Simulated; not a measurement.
# FH₂IO₂Ti: a spread of methods and bases

How do the results and run time of FH₂IO₂Ti respond when the settings are drawn wide?

Method: the settings change from run to run; program: unnamed code, Gaussian basis.

## 1. The geometry

An earlier PBE0-D4 in a triple-zeta def2 set relaxation fixed the geometry. I takes a core potential in def2 sets; no spin-orbit term is included.

SMILES `[OH][Ti]([OH])([F])[I]`, 7 atoms, charge 0, spin multiplicity 1.

Atoms are counted from 1 here; the program's logs count them from 0.

Bond lengths: O1–Ti2 1.763 Å, O1–H6 0.958 Å, Ti2–O3 1.771 Å, Ti2–F4 1.752 Å, Ti2–I5 2.587 Å, O3–H7 0.959 Å. Angles: Ti2–O1–H6 141.5°, O1–Ti2–O3 109.8°, O1–Ti2–F4 110.9°, O1–Ti2–I5 108.0°, O3–Ti2–F4 110.0°, O3–Ti2–I5 109.5°, F4–Ti2–I5 108.7°, Ti2–O3–H7 133.4°.

As a file:

```
O    -1.08367    0.19657    0.98736
Ti   -0.00953   -0.08861   -0.38143
O     1.54510   -0.70905    0.19684
F    -0.72343   -1.22155   -1.51095
I     0.35656    2.16814   -1.59263
H    -2.01235    0.27278    1.20809
H     1.98852   -0.68629    1.04703
```

## 2. wB97X-V/def2-TZVPD

The input, in.yaml:

```yaml
crystal:
  periodic: [false, false, false]
  atoms:
    - {symbol: O, position_ang: [-1.083666, 0.196572, 0.987358]}
    - {symbol: Ti, position_ang: [-0.009526, -0.088608, -0.381425]}
    - {symbol: O, position_ang: [1.545096, -0.709048, 0.196836]}
    - {symbol: F, position_ang: [-0.723431, -1.221548, -1.510952]}
    - {symbol: I, position_ang: [0.356560, 2.168143, -1.592632]}
    - {symbol: H, position_ang: [-2.012351, 0.272779, 1.208087]}
    - {symbol: H, position_ang: [1.988518, -0.686287, 1.047028]}
basis:
  gaussian: {orbitals: def2-TZVPD}
hamiltonian: {xc: {name: wB97X-V}}
output: {forces: true}
```

Run with:

```bash
$ dft run in.yaml --threads 4 --pin off --events-out ev --progress --plain --max-ram 10444MiB
```

Log (excerpt; [...] marks lines left out):

```text
Functional definition: wB97X-V
  name "wB97X-V"
  cite "Mardirossian & Head-Gordon, Phys. Chem. Chem. Phys. 16, 9904 (2014) doi:10.1039/C3CP54374A"
  cite "Becke, J. Chem. Phys. 107, 8554 (1997) doi:10.1063/1.475007"
  cite "Vydrov & Van Voorhis, J. Chem. Phys. 133, 244103 (2010) doi:10.1063/1.3521275"
[...]
      + integral(e_c_pw_opposite_spin*poly(b97_u_opposite, cos0, cos1)) + vv10(b, c)
1597 factors; their error is unknown
441 factors; integrals over basis functions are off by at most 2.9e-5 eV
[...]
mean field -38063.49190588 eV, -1398.8075271796 hartree, gradient 5.8e-5 eV, S^2 0.000000; 0 other end points of the search recorded, 0 dependent functions left out
[...]
reference -38063.49190275 eV, -1398.8075270645 hartree; 37, 37 occupied and 208, 208 virtual orbitals, 1597 factors
Total energy: -38063.49190275 eV, -1398.8075270645 hartree
Atom 0 at    -1.083666     0.196572     0.987358 Å, force     0.094388    -0.015299     0.008170 eV/Å
Atom 1 at    -0.009526    -0.088608    -0.381425 Å, force     0.014176     0.078286     0.000849 eV/Å
Atom 2 at     1.545096    -0.709048     0.196836 Å, force    -0.032657    -0.029616    -0.086225 eV/Å
Atom 3 at    -0.723431    -1.221548    -1.510952 Å, force    -0.021403    -0.053216    -0.037463 eV/Å
Atom 4 at     0.356560     2.168143    -1.592632 Å, force     0.001225     0.010948    -0.010415 eV/Å
Atom 5 at    -2.012351     0.272779     1.208087 Å, force    -0.116095     0.008501     0.023827 eV/Å
Atom 6 at     1.988518    -0.686287     1.047028 Å, force     0.060366     0.000396     0.101257 eV/Å
Dipole moment:    -0.143842    -0.146918     0.661837 e Å
```

It took 12 s on 4 threads of Arm Neoverse V2, shared host; peak memory 1.1 GiB.

Largest force 0.119 eV/Å, dipole 3.33 D.

## 3. r2SCAN50/def2-mTZVP

This run has multiplicity 3, atoms shaken by 0.15 Å, D4 dispersion.

The input, in.yaml:

```yaml
crystal:
  periodic: [false, false, false]
  atoms:
    - {symbol: O, position_ang: [-1.193284, 0.350486, 0.803262]}
    - {symbol: Ti, position_ang: [0.201661, -0.321425, -0.156428]}
    - {symbol: O, position_ang: [1.688700, -0.539293, 0.503215]}
    - {symbol: F, position_ang: [-0.539701, -1.108472, -1.478108]}
    - {symbol: I, position_ang: [0.598551, 2.262133, -1.601214]}
    - {symbol: H, position_ang: [-2.119785, 0.302912, 1.205765]}
    - {symbol: H, position_ang: [1.962376, -0.707037, 1.041838]}
basis:
  gaussian: {orbitals: def2-mTZVP}
magnetization: {spin_polarized: true, initial_magnetization: 2}
hamiltonian: {xc: {name: r2SCAN50}, dispersion: d4}
output: {forces: true}
```

The command is unchanged.

Log (excerpt; [...] marks lines left out):

```text
Functional definition: r2SCAN50
  name "r2SCAN50"
  cite "Bursch, Neugebauer, Ehlert & Grimme, J. Chem. Phys. 156, 134105 (2022) doi:10.1063/5.0086040"
  cite "Furness, Kaplan, Ning, Perdew & Sun, J. Phys. Chem. Lett. 11, 8208 (2020) doi:10.1021/acs.jpclett.0c02405"
  cite "Furness, Kaplan, Ning, Perdew & Sun, J. Phys. Chem. Lett. 11, 9248 (2020) doi:10.1021/acs.jpclett.0c03077"
  parent r2scan
[...]
1313 factors; integrals over basis functions are off by at most 1.1e-3 eV
[...]
mean field -38050.10966912 eV, -1398.3157390493 hartree, gradient 5.7e-8 eV, S^2 2.007060; 6 other end points of the search recorded, 0 dependent functions left out
[...]
reference -38050.10967848 eV, -1398.3157393934 hartree; 38, 36 occupied and 104, 106 virtual orbitals, 1313 factors
Total energy: -38050.17386689 eV, -1398.3180982740 hartree
Atom 0 at    -1.193284     0.350486     0.803262 Å, force    -2.794650     0.443641     1.568236 eV/Å
Atom 1 at     0.201661    -0.321425    -0.156428 Å, force    -6.309130     2.033966    -0.577279 eV/Å
Atom 2 at     1.688700    -0.539293     0.503215 Å, force   -22.122541    15.959241   -52.682072 eV/Å
Atom 3 at    -0.539701    -1.108472    -1.478108 Å, force    -0.890227    -1.874386    -2.754628 eV/Å
Atom 4 at     0.598551     2.262133    -1.601214 Å, force     0.033743     0.763346    -0.305027 eV/Å
Atom 5 at    -2.119785     0.302912     1.205765 Å, force     2.857130     0.013721    -1.217797 eV/Å
Atom 6 at     1.962376    -0.707037     1.041838 Å, force    29.225675   -17.339527    55.968569 eV/Å
Dipole moment:     0.263799     0.302865     0.194627 e Å
```

It took 47 s on 4 threads of Arm Neoverse V2, shared host; peak memory 0.75 GiB.

Largest force 65.477 eV/Å, dipole 2.14 D, ⟨S²⟩ 2.007.

## 4. HF/STO-3G

The input, in.yaml:

```yaml
crystal:
  periodic: [false, false, false]
  atoms:
    - {symbol: O, position_ang: [-1.083666, 0.196572, 0.987358]}
    - {symbol: Ti, position_ang: [-0.009526, -0.088608, -0.381425]}
    - {symbol: O, position_ang: [1.545096, -0.709048, 0.196836]}
    - {symbol: F, position_ang: [-0.723431, -1.221548, -1.510952]}
    - {symbol: I, position_ang: [0.356560, 2.168143, -1.592632]}
    - {symbol: H, position_ang: [-2.012351, 0.272779, 1.208087]}
    - {symbol: H, position_ang: [1.988518, -0.686287, 1.047028]}
basis:
  gaussian: {orbitals: STO-3G}
hamiltonian: {xc: {name: HF}}
```

Same command.

Log:

```text
Functional definition: HF
  name "HF"
  cite "Fock, Z. Phys. 61, 126 (1930) doi:10.1007/BF01340294"
  parent pbe
  exchange = exact_x
  correlation = 0
775 factors; integrals over basis functions are off by at most 1.7e-4 eV
mean field evaluation 1: about -215991.5985 eV, gradient 4.1e1 eV
mean field evaluation 2: about -215991.6393 eV, gradient 4.1e1 eV
mean field evaluation 4: about -215997.3479 eV, gradient 1.9e0 eV
mean field evaluation 8: about -215997.3608 eV, gradient 3.2e-4 eV
mean field -215997.36080473 eV, -7937.7566013043 hartree, gradient 1.4e-5 eV, S^2 0.000000; 0 other end points of the search recorded, 0 dependent functions left out
reference -215997.36080473 eV, -7937.7566013043 hartree; 51, 51 occupied and 11, 11 virtual orbitals, 775 factors
Total energy: -215997.36080473 eV, -7937.7566013043 hartree
```

It took 0.35 s on 4 threads of Arm Neoverse V2, shared host.

## 5. B2PLYP/ANO-RCC-VTZP

Set apart from the defaults: high accuracy.

Changes to in.yaml since step 4:

```diff
@@ -11,3 +11,4 @@
 basis:
-  gaussian: {orbitals: STO-3G}
-hamiltonian: {xc: {name: HF}}
+  gaussian: {orbitals: ANO-RCC-VTZP}
+hamiltonian: {xc: {name: B2PLYP}}
+accuracy: high
```

The command is unchanged.

Log (excerpt; [...] marks lines left out):

```text
Functional definition: B2PLYP
  name "B2PLYP"
  cite "Grimme, J. Chem. Phys. 124, 034108 (2006) doi:10.1063/1.2148954"
  cite "Becke, Phys. Rev. A 38, 3098 (1988) doi:10.1103/PhysRevA.38.3098"
  cite "Lee, Yang & Parr, Phys. Rev. B 37, 785 (1988) doi:10.1103/PhysRevB.37.785"
[...]
4611 factors; integrals over basis functions are off by at most 4.9e-9 eV
[...]
mean field -223679.81304058 eV, -8220.0815136187 hartree, gradient 7.9e-8 eV, S^2 0.000000; 2 other end points of the search recorded, 0 dependent functions left out
26 core orbitals not correlated: weight in the atoms' cores, before any rotation towards them, 1.000 or more for the frozen orbitals, at most 0.000 for the correlated occupied ones
reference -223679.81307267 eV, -8220.0815147980 hartree; 25, 25 occupied and 194, 194 virtual orbitals, 4611 factors
second order -60.52804334 eV of doubles, -0.00000000 eV of singles
Total energy: -223696.15564438 eV, -8220.6820932307 hartree
Relativity: scalar
```

Run time: 2.1 min. Hardware: 4 threads of Arm Neoverse V2, shared host; peak memory 2.5 GiB.

## 6. r2SCAN0/def2-SVP

Options: multiplicity 3, atoms shaken by 0.08 Å, the search for lower states set to light.

The input, in.yaml:

```yaml
crystal:
  periodic: [false, false, false]
  atoms:
    - {symbol: O, position_ang: [-0.988604, 0.092326, 0.891622]}
    - {symbol: Ti, position_ang: [-0.167009, -0.069052, -0.524845]}
    - {symbol: O, position_ang: [1.377691, -0.731742, 0.152395]}
    - {symbol: F, position_ang: [-0.694073, -1.224451, -1.510829]}
    - {symbol: I, position_ang: [0.407394, 2.095569, -1.555120]}
    - {symbol: H, position_ang: [-1.971425, 0.315231, 1.158392]}
    - {symbol: H, position_ang: [1.925271, -0.607170, 0.985000]}
basis:
  gaussian: {orbitals: def2-SVP}
magnetization: {spin_polarized: true, initial_magnetization: 2}
hamiltonian: {xc: {name: r2SCAN0}}
scf: {lower_state_search: light}
output: {forces: true}
```

Launched as before.

Log (excerpt; [...] marks lines left out):

```text
Functional definition: r2SCAN0
  name "r2SCAN0"
  cite "Bursch, Neugebauer, Ehlert & Grimme, J. Chem. Phys. 156, 134105 (2022) doi:10.1063/5.0086040"
  cite "Furness, Kaplan, Ning, Perdew & Sun, J. Phys. Chem. Lett. 11, 8208 (2020) doi:10.1021/acs.jpclett.0c02405"
  cite "Furness, Kaplan, Ning, Perdew & Sun, J. Phys. Chem. Lett. 11, 9248 (2020) doi:10.1021/acs.jpclett.0c03077"
  parent r2scan
[...]
1169 factors; integrals over basis functions are off by at most 1.3e-3 eV
[...]
mean field -38049.28666649 eV, -1398.2854942605 hartree, gradient 1.3e-5 eV, S^2 2.008472; 6 other end points of the search recorded, 0 dependent functions left out
[...]
reference -38049.28670077 eV, -1398.2854955205 hartree; 38, 36 occupied and 71, 73 virtual orbitals, 1169 factors
Total energy: -38049.28670077 eV, -1398.2854955205 hartree
Atom 0 at    -0.988604     0.092326     0.891622 Å, force    -7.073650     2.061778     6.592455 eV/Å
Atom 1 at    -0.167009    -0.069052    -0.524845 Å, force     1.309301     2.549214    -0.477270 eV/Å
Atom 2 at     1.377691    -0.731742     0.152395 Å, force     4.766073    -0.660248     2.802211 eV/Å
Atom 3 at    -0.694073    -1.224451    -1.510829 Å, force    -2.459051    -5.520696    -5.220692 eV/Å
Atom 4 at     0.407394     2.095569    -1.555120 Å, force     1.195348     2.689822    -1.227392 eV/Å
Atom 5 at    -1.971425     0.315231     1.158392 Å, force     3.387162    -0.933590    -0.670157 eV/Å
Atom 6 at     1.925271    -0.607170     0.985000 Å, force    -1.125184    -0.186278    -1.799153 eV/Å
Dipole moment:    -0.092946     0.309479     0.406264 e Å
```

Run time: 16 s. Hardware: 4 threads of Arm Neoverse V2, shared host; peak memory 0.55 GiB.

Largest force 9.887 eV/Å, dipole 2.49 D, ⟨S²⟩ 2.008.

## 7. CAM-B3LYP/def2-TZVPP

Set apart from the defaults: atoms shaken by 0.03 Å.

The input, in.yaml:

```yaml
crystal:
  periodic: [false, false, false]
  atoms:
    - {symbol: O, position_ang: [-1.084560, 0.224029, 0.900590]}
    - {symbol: Ti, position_ang: [0.053391, -0.113360, -0.371180]}
    - {symbol: O, position_ang: [1.535441, -0.710396, 0.180919]}
    - {symbol: F, position_ang: [-0.649147, -1.195167, -1.538128]}
    - {symbol: I, position_ang: [0.365931, 2.155885, -1.550137]}
    - {symbol: H, position_ang: [-2.044683, 0.305144, 1.242106]}
    - {symbol: H, position_ang: [1.979493, -0.675594, 1.042243]}
basis:
  gaussian: {orbitals: def2-TZVPP}
hamiltonian: {xc: {name: CAM-B3LYP}}
```

Same command.

Log (excerpt; [...] marks lines left out):

```text
Functional definition: CAM-B3LYP
  name "CAM-B3LYP"
  cite "Yanai, Tew & Handy, Chem. Phys. Lett. 393, 51 (2004) doi:10.1016/j.cplett.2004.06.011"
  cite "Iikura, Tsuneda, Yanai & Hirao, J. Chem. Phys. 115, 3540 (2001) doi:10.1063/1.1383587"
  cite "Becke, Phys. Rev. A 38, 3098 (1988) doi:10.1103/PhysRevA.38.3098"
  cite "Lee, Yang & Parr, Phys. Rev. B 37, 785 (1988) doi:10.1103/PhysRevB.37.785"
  cite "Vosko, Wilk & Nusair, Can. J. Phys. 58, 1200 (1980) doi:10.1139/p80-159"
[...]
  # Exact exchange under (alpha + beta erf(omega r))/r, Becke's under what is left of 1/r.
[...]
1482 factors; their error is unknown
289 factors; integrals over basis functions are off by at most 7.4e-5 eV
[...]
mean field -38068.62231129 eV, -1398.9960661008 hartree, gradient 5.3e-5 eV, S^2 0.000000; 0 other end points of the search recorded, 0 dependent functions left out
reference -38068.62244082 eV, -1398.9960708612 hartree; 37, 37 occupied and 198, 198 virtual orbitals, 1482 factors
Total energy: -38068.62244082 eV, -1398.9960708612 hartree
```

Run time: 3.2 s. Hardware: 4 threads of Arm Neoverse V2, shared host; peak memory 0.61 GiB.

## 8. LC-wPBE/def2-SVP

Options: a grid of angular degree 11, high accuracy.

The input, in.yaml:

```yaml
crystal:
  periodic: [false, false, false]
  atoms:
    - {symbol: O, position_ang: [-1.083666, 0.196572, 0.987358]}
    - {symbol: Ti, position_ang: [-0.009526, -0.088608, -0.381425]}
    - {symbol: O, position_ang: [1.545096, -0.709048, 0.196836]}
    - {symbol: F, position_ang: [-0.723431, -1.221548, -1.510952]}
    - {symbol: I, position_ang: [0.356560, 2.168143, -1.592632]}
    - {symbol: H, position_ang: [-2.012351, 0.272779, 1.208087]}
    - {symbol: H, position_ang: [1.988518, -0.686287, 1.047028]}
basis:
  gaussian: {orbitals: def2-SVP, final_grid: {core_spheres: 5, valence_spheres: 4, degree: 11}}
hamiltonian: {xc: {name: LC-wPBE}}
accuracy: high
output: {forces: true}
```

The command is unchanged.

Log (excerpt; [...] marks lines left out):

```text
Functional definition: LC-wPBE
  name "LC-wPBE"
  cite "Vydrov & Scuseria, J. Chem. Phys. 125, 234109 (2006) doi:10.1063/1.2409292"
  cite "Heyd & Scuseria, J. Chem. Phys. 120, 7274 (2004) doi:10.1063/1.1668634"
  cite "Ernzerhof & Perdew, J. Chem. Phys. 109, 3313 (1998) doi:10.1063/1.476928"
  cite "Perdew, Burke & Ernzerhof, Phys. Rev. Lett. 77, 3865 (1996) doi:10.1103/PhysRevLett.77.3865"
  parent pbe
[...]
2519 factors; integrals over basis functions are off by at most 4.0e-9 eV
593 factors; integrals over basis functions are off by at most 1.9e-9 eV
[...]
mean field -38049.75383733 eV, -1398.3026624726 hartree, gradient 3.1e-8 eV, S^2 0.000000; 0 other end points of the search recorded, 0 dependent functions left out
[...]
reference -38049.75383733 eV, -1398.3026624726 hartree; 37, 37 occupied and 72, 72 virtual orbitals, 2519 factors
Total energy: -38049.75383733 eV, -1398.3026624726 hartree
Atom 0 at    -1.083666     0.196572     0.987358 Å, force     0.831918    -0.159702    -0.867429 eV/Å
Atom 1 at    -0.009526    -0.088608    -0.381425 Å, force    -0.033315    -0.623900     0.349587 eV/Å
Atom 2 at     1.545096    -0.709048     0.196836 Å, force    -0.964220     0.244425    -0.556414 eV/Å
Atom 3 at    -0.723431    -1.221548    -1.510952 Å, force     0.386369     0.589355     0.687310 eV/Å
Atom 4 at     0.356560     2.168143    -1.592632 Å, force    -0.035220    -0.073506     0.072252 eV/Å
Atom 5 at    -2.012351     0.272779     1.208087 Å, force    -0.306300     0.003772     0.089541 eV/Å
Atom 6 at     1.988518    -0.686287     1.047028 Å, force     0.120767     0.019556     0.225152 eV/Å
Dipole moment:    -0.179577    -0.210079     0.727944 e Å
```

Run time: 2.7 s. Hardware: 4 threads of Arm Neoverse V2, shared host; peak memory 0.39 GiB.

Largest force 1.212 eV/Å, dipole 3.74 D.

## 9. HSE06/def2-SVPD

This run has charge +1, multiplicity 2, D3(BJ) with three-body dispersion.

Changes to in.yaml since step 8:

```diff
@@ -11,5 +11,6 @@
 basis:
-  gaussian: {orbitals: def2-SVP, final_grid: {core_spheres: 5, valence_spheres: 4, degree: 11}}
-hamiltonian: {xc: {name: LC-wPBE}}
-accuracy: high
+  gaussian: {orbitals: def2-SVPD}
+total_charge: 1
+magnetization: {spin_polarized: true, initial_magnetization: 1}
+hamiltonian: {xc: {name: HSE06}, dispersion: d3bjatm}
 output: {forces: true}
```

Launched as before.

Log (excerpt; [...] marks lines left out):

```text
Functional definition: HSE06
  name "HSE06"
  cite "Heyd, Scuseria & Ernzerhof, J. Chem. Phys. 118, 8207 (2003) doi:10.1063/1.1564060"
  cite "Krukau, Vydrov, Izmaylov & Scuseria, J. Chem. Phys. 125, 224106 (2006) doi:10.1063/1.2404663"
  cite "Heyd & Scuseria, J. Chem. Phys. 120, 7274 (2004) doi:10.1063/1.1668634"
  cite "Ernzerhof & Perdew, J. Chem. Phys. 109, 3313 (1998) doi:10.1063/1.476928"
  cite "Perdew, Burke & Ernzerhof, Phys. Rev. Lett. 77, 3865 (1996) doi:10.1103/PhysRevLett.77.3865"
  parent pbe
[...]
  # The whole range is PBE's own exchange, as in plane waves. The composition of these papers is wPBEh.
[...]
1621 factors; integrals over basis functions are off by at most 1.1e-3 eV
134 factors; integrals over basis functions are off by at most 1.5e-5 eV
[...]
mean field -38036.36552280 eV, -1397.8106509885 hartree, gradient 4.0e-6 eV, S^2 0.754216; 5 other end points of the search recorded, 0 dependent functions left out
[...]
reference -38036.36558376 eV, -1397.8106532286 hartree; 37, 36 occupied and 117, 118 virtual orbitals, 1621 factors
Total energy: -38036.50385687 eV, -1397.8157346717 hartree
Atom 0 at    -1.083666     0.196572     0.987358 Å, force     0.920067     0.365767    -1.110264 eV/Å
Atom 1 at    -0.009526    -0.088608    -0.381425 Å, force    -0.435650    -2.948448     1.498314 eV/Å
Atom 2 at     1.545096    -0.709048     0.196836 Å, force    -0.956966     0.710232    -0.810853 eV/Å
Atom 3 at    -0.723431    -1.221548    -1.510952 Å, force     0.359015     0.702754     0.388395 eV/Å
Atom 4 at     0.356560     2.168143    -1.592632 Å, force     0.274457     1.399731    -0.675967 eV/Å
Atom 5 at    -2.012351     0.272779     1.208087 Å, force    -0.466960    -0.113660     0.290851 eV/Å
Atom 6 at     1.988518    -0.686287     1.047028 Å, force     0.306036    -0.116375     0.419524 eV/Å
Dipole moment:    -0.040027     0.364601     0.483579 e Å
```

It took 18 s on 4 threads of Arm Neoverse V2, shared host; peak memory 0.8 GiB.

Largest force 3.336 eV/Å, ⟨S²⟩ 0.754.

## 10. HF/def2-TZVPP

Changes to in.yaml since step 9:

```diff
@@ -11,6 +11,4 @@
 basis:
-  gaussian: {orbitals: def2-SVPD}
-total_charge: 1
-magnetization: {spin_polarized: true, initial_magnetization: 1}
-hamiltonian: {xc: {name: HSE06}, dispersion: d3bjatm}
+  gaussian: {orbitals: def2-TZVPP}
+hamiltonian: {xc: {name: HF}}
 output: {forces: true}
```

The command is unchanged.

Log (excerpt; [...] marks lines left out):

```text
Functional definition: HF
  name "HF"
  cite "Fock, Z. Phys. 61, 126 (1930) doi:10.1007/BF01340294"
  parent pbe
[...]
1766 factors; their error is unknown
[...]
mean field -37980.23471660 eV, -1395.7478819073 hartree, gradient 2.3e-5 eV, S^2 0.000000; 0 other end points of the search recorded, 0 dependent functions left out
[...]
reference -37980.23471660 eV, -1395.7478819073 hartree; 37, 37 occupied and 198, 198 virtual orbitals, 1766 factors
Total energy: -37980.23471660 eV, -1395.7478819073 hartree
Atom 0 at    -1.083666     0.196572     0.987358 Å, force    -1.019432    -0.018419     0.118221 eV/Å
Atom 1 at    -0.009526    -0.088608    -0.381425 Å, force    -0.017460    -0.515592     0.308326 eV/Å
Atom 2 at     1.545096    -0.709048     0.196836 Å, force     0.272197     0.098606     0.999095 eV/Å
Atom 3 at    -0.723431    -1.221548    -1.510952 Å, force     0.064847     0.094600     0.131931 eV/Å
Atom 4 at     0.356560     2.168143    -1.592632 Å, force     0.074566     0.473311    -0.283269 eV/Å
Atom 5 at    -2.012351     0.272779     1.208087 Å, force     1.103695    -0.076468    -0.246741 eV/Å
Atom 6 at     1.988518    -0.686287     1.047028 Å, force    -0.478413    -0.056038    -1.027563 eV/Å
Dipole moment:    -0.149804    -0.113525     0.672082 e Å
```

It took 3.1 s on 4 threads of Arm Neoverse V2, shared host; peak memory 0.8 GiB.

Largest force 1.135 eV/Å, dipole 3.35 D.

## 11. All runs side by side

```tsv
level	charge	multiplicity	geometry	functions	energy (eV)	time
wB97X-V/def2-TZVPD	0	1	relaxed	245	-38063.492	12 s
r2SCAN50/def2-mTZVP	0	3	shaken	142	-38050.174	47 s
HF/STO-3G	0	1	relaxed	62	-215997.361	0.35 s
B2PLYP/ANO-RCC-VTZP	0	1	relaxed	245	-223696.156	2.1 min
r2SCAN0/def2-SVP	0	3	shaken	109	-38049.287	16 s
CAM-B3LYP/def2-TZVPP	0	1	shaken	235	-38068.622	3.2 s
LC-wPBE/def2-SVP	0	1	relaxed	109	-38049.754	2.7 s
HSE06/def2-SVPD	1	2	relaxed	154	-38036.504	18 s
HF/def2-TZVPP	0	1	relaxed	235	-37980.235	3.1 s
```

## 12. What came out

| quantity | value |
| --- | --- |
| runs | 9 |
| quickest | HF/STO-3G, 0.35 s |
| slowest | B2PLYP/ANO-RCC-VTZP, 2.1 min |
| spread of total energies, same state and geometry | 185715.9 eV |
| dipole, same state and geometry | 3.33 to 3.74 D |

What this shows: Run time spans a factor of 359, from HF/STO-3G to B2PLYP/ANO-RCC-VTZP. The jobs differ in tasks and options as well as level. Total energies at one charge and spin differ by 185716 eV between levels, so only differences within one level mean anything. Some of these runs are scalar-relativistic and others not, which shifts the totals of all-electron atoms past neon by eV; core potentials, where a basis has them, take the core out of the total altogether. At the PBE0-D4/def2-TZVP geometry and in the same state, runs without warnings or point charges leave forces up to 1.21 eV/Å (LC-wPBE/def2-SVP). At that geometry and state the dipole changes by 12 % between the lowest and highest value.
